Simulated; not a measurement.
Crystal: TaRh3.

```
CELL_PARAMETERS angstrom
3.86000 0.00000 0.00000
0.00000 3.86000 0.00000
0.00000 0.00000 3.86000
ATOMIC_POSITIONS crystal
Ta 0.00000 0.00000 0.00000
Rh 0.50000 0.50000 0.00000
Rh 0.50000 0.00000 0.50000
Rh 0.00000 0.50000 0.50000
```

Base run:

```yaml
Program: an electronic-structure code
Functional: PBEsol
Potentials_or_basis: all-electron LAPW, scalar-relativistic
Cutoff: 260 eV
Density_cutoff: 1040 eV
Basis_error_allowed: 0.002 eV/atom
k_mesh: 7 × 7 × 7
Occupations: fermi-dirac, width 0.05 eV
Spin: no spin polarisation
```

Its results: pressure -3.0 GPa.

The run is repeated on the same cell with these changes: functional from PBEsol to LDA. What comes out?

Pressure -8.9 GPa.

LDA binds more tightly than PBEsol, so the same cell stands under less pressure.

Not every run made on this cell is shown here.

Wall-clock times with 4 atoms in the input: LDA band structure, 27 s; PBEsol band structure, 27 s. They ran on 2 threads of Arm Neoverse V2. This isn't a like-for-like benchmark. The hosts were shared, and the program was a development build.
